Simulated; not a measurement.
# Si: symmetry broken, then relaxed

The task, for Si: break the symmetry and see whether a relaxation comes back and disturb the structure and relax it again.

Method: DFT LDA, scalar-relativistic, plane waves, PAW.

1 further run of the same task is left out (set aside as unsound or not needed).

### Step 1. The system as given

It takes space group P6_3/mmc (No. 194, hexagonal). Conventional cell: a = 2.651 Å, b = 2.651 Å, c = 4.542 Å, α = 90.00°, β = 90.00°, γ = 120.00°. Si (site symmetry -6m2) has 12 Si at 2.65 to 2.74 Å as nearest neighbours.

As a file:

```
Si
1.0
     2.65107    0.00000    0.00000
    -1.32553    2.29589    0.00000
     0.00000    0.00000    4.54174
Si
2
Direct
  0.33333 0.66667 0.25000
  0.66667 0.33333 0.75000
```

It goes back to an entry of the Materials Project, which need not be the stable form.

This cell was relaxed beforehand with the same method: volume 13.82 Å³/atom, gap on the mesh none (metal).

### Step 2. Zero of the scan

input.yaml

```yaml
crystal:
  lattice:
    - [2.6510666862, 0.0, 0.0]
    - [-1.3255333431, 2.2958910974, 0.0]
    - [0.0, 0.0, 4.5417424135]
  atoms:
    - { symbol: Si, position: [0.3333333333, 0.6666666667, 0.25] }
    - { symbol: Si, position: [0.6666666667, 0.3333333333, 0.75] }
basis:
  ecutwfc: 420
kpoints:
  mp_grid: { grid: [12, 12, 8] }
hamiltonian:
  xc: lda
scf:
  occupations: { method: gaussian, width: 0.15 }
output:
  forces: true
  stress: true
  eigenvalues: true
  write_density: true
  write_potential: true
  elf: true
  volumetric_format: npy
```

The run is started by

```
> dft run input.yaml --threads 1 --pin off --max-ram 2560MiB --backend cpu --events-out ev --progress --plain --runs-dir out
```

What it wrote, shortened:

```text
Warning: RAYON_NUM_THREADS=1 ignored (pool sized by the plan → 1); use --threads N
[...]
Pseudopotentials: kind: paw
Pseudopotential: Si, paw, valence charge 4, recommended cutoff 420 eV (normal), Si.paw
Functional definition: SPW92
[...]
Crystal: 2 atoms, lattice volume = 27.644 Å³
Basis set: ecut = 420 eV, 549 PW (Γ)
Bands: 8, of which v1, the nominal top of the filled ones, is band 4 counted from 1 (3 counted from 0)
Symmetry: 24 space group operations
Space group: P63/mmc (ITA 194), of the structure as read, at distance tolerance 3.0e-5 Å
k-points: 95 of 1152
[...]
SCF iter   1: F=—  HF=-1216.456868 eV  |F-HF|=—  |Δ(HF+E_count)|=         —  Δρ=4.30e-3  dr2=3.55e-3  ethr=1.77e-3  ⟨swp⟩=5.0  Hψ=5680  notcnv=0
[...]
SCF iter   6: F=-1216.455545 eV  HF=-1216.455545 eV  |F-HF|=6.82e-13  |Δ(HF+E_count)|=  6.66e-11  Δρ=1.53e-7  dr2=2.50e-12  ethr=4.59e-12  ⟨swp⟩=4.8  Hψ=3554  notcnv=0
[...]
SCF converged after 6 iterations
Free energy (F): -1216.455545 eV
[...]
E sigma→0 (E₀):  -1216.448845 eV
Entropy (-TS):   -0.013401 eV (-6.700 meV/atom)
Fermi energy:    11.197242 eV
[...]
--- Forces (eV/Å), atoms counted from 1 ---
  atom   1  Si    -0.00000000    -0.00000000     0.00000000
  atom   2  Si    -0.00000000     0.00000000     0.00000000
[...]
--- Stress (GPa, compression-positive) ---
        0.638622      -0.000000       0.000000
        0.000000       0.638622       0.000000
        0.000000       0.000000      -2.217652
  P = ⅓ Tr σ = -0.3135 GPa (-3.135 kbar)
--- Band table (eV; the first three rows and the last of 95) ---
  k-point 0: bands = ["-3.6797", "2.7329", "3.7573", "20.3648", "20.3648", "21.5399", "21.6145", "21.6145"]
[...]
```

Wall time 2.3 s (1 thread of Intel Xeon Platinum 8259CL at 2.50GHz (Skylake/Cascade Lake), shared host); peak memory 0.35 GiB.

Density in a lattice plane of the grid's cell (edges 2.65 and 4.54 Å, at 0.333 of the third edge), which holds Si.

Ten even steps from '0' (0.06 e/Å³) to '9' (0.40 e/Å³):
```
54445578888876
65555789999998
86667898756799
97778996312479
98778995100379
97778996311479
86667898756799
65555789999998
54445578888876
54444556676665
55555555555555
67777665555556
88888876555567
99999986655678
99999987655678
99999986655678
88888876555567
67777665555556
55555555555555
54444556666665
```
Columns run along the first of these edges and rows up along the second, over one cell in 14 and 20 even steps from the bottom left corner. Atoms in the plane (fractional): Si at (0.67, 0.75).

ELF in the same plane.

Ten even steps from ' ' (0.33) to '@' (0.69):
```
--..    ..==**%%@@@@@@@@%%++
++--....==**%%%%%%####%%%%%%
%%++====**%%%%++--::::--**%%
@@##****%%@@**::  --::  --%%
@@%%####@@@@**....##++  ::##
@@%%****%%@@**::  ::..  --%%
%%++====**%%%%++::..::--**%%
**--....==**%%%%%%####%%%%%%
--..    ..==**%%@@@@@@@@%%**
::..  ....::==++********++--
------------------::::::::--
**********++==::..    ..--==
%%%%%%%%%%##**--..    ::==**
@@@@@@@@@@@@##++::....--++%%
@@@@@@@@@@@@%%++::....--**%%
@@@@@@@@@@@@##++::....--++%%
%%%%%%%%%%##**--..    ::==**
++********++==::..    ..--==
--------------::::::::::::--
::..    ..::==++********==--
```
Columns run along the first of these edges and rows up along the second, over one cell in 14 and 20 even steps from the bottom left corner. Atoms in the plane (fractional): Si at (0.67, 0.75).

Both are smooth fields of the valence electrons: close to the nuclei they are not physical.

Maxima of ELF outside the ion cores: 0.71 on the Si–Si line, 0.9 Å from Si; 0.69 in the shell around Si, 0.8 Å from Si.

The reference gives a free energy of -1216.4555 eV, pressure -0.31 GPa, largest force 0.000 eV/Å and gap on the mesh none (metal).

### Step 3. Breaking the symmetry

All atoms moved at random, sigma 0.05 Å a component. Displacements in the unstrained cell, with the mean shift removed:

```
atom  ux (Å)  uy (Å)  uz (Å)
 Si1   0.014  -0.067  -0.056
 Si2  -0.014   0.067   0.056
```

### Step 4. Single point of the disturbed structure

input.yaml

```yaml
crystal:
  lattice:
    - [2.6510666862, 0.0, 0.0]
    - [-1.3255333431, 2.2958910974, 0.0]
    - [0.0, 0.0, 4.5417424135]
  atoms:
    - { symbol: Si, position: [0.3238790356, 0.6375649606, 0.2376999167] }
    - { symbol: Si, position: [0.6761209644, 0.3624350394, 0.7623000833] }
basis:
  ecutwfc: 420
kpoints:
  mp_grid: { grid: [12, 12, 8] }
hamiltonian:
  xc: lda
scf:
  occupations: { method: gaussian, width: 0.15 }
output:
  forces: true
  stress: true
  eigenvalues: true
```

The run is started by

```
> dft run input.yaml --threads 1 --pin off --max-ram 2560MiB --backend cpu --events-out ev --progress --plain --runs-dir out
```

What it wrote, shortened:

```text
Warning: RAYON_NUM_THREADS=1 ignored (pool sized by the plan → 1); use --threads N
[...]
Pseudopotentials: kind: paw
Pseudopotential: Si, paw, valence charge 4, recommended cutoff 420 eV (normal), Si.paw
Functional definition: SPW92
[...]
Crystal: 2 atoms, lattice volume = 27.644 Å³
Basis set: ecut = 420 eV, 549 PW (Γ)
Bands: 8, of which v1, the nominal top of the filled ones, is band 4 counted from 1 (3 counted from 0)
Symmetry: 2 space group operations
[...]
--- Forces (eV/Å), atoms counted from 1 ---
  atom   1  Si     0.01732909    -0.05020018     0.44097270
  atom   2  Si    -0.01732909     0.05020018    -0.44097270
[...]
--- Stress (GPa, compression-positive) ---
        1.375039      -0.026007      -0.238423
       -0.026007       1.691589       1.028328
       -0.238423       1.028328      -1.358274
  P = ⅓ Tr σ = 0.5695 GPa (5.695 kbar)
--- Band table (eV; the first three rows and the last of 580) ---
  k-point 0: bands = ["-3.7329", "2.7340", "3.7883", "20.1140", "20.4737", "21.3733", "21.5548", "21.7781"]
[...]
```

Run time: 11 s. Hardware: 1 thread of Intel Xeon Platinum 8259CL at 2.50GHz (Skylake/Cascade Lake), shared host; peak memory 0.46 GiB.

(Part 1 of 3 ends here.)
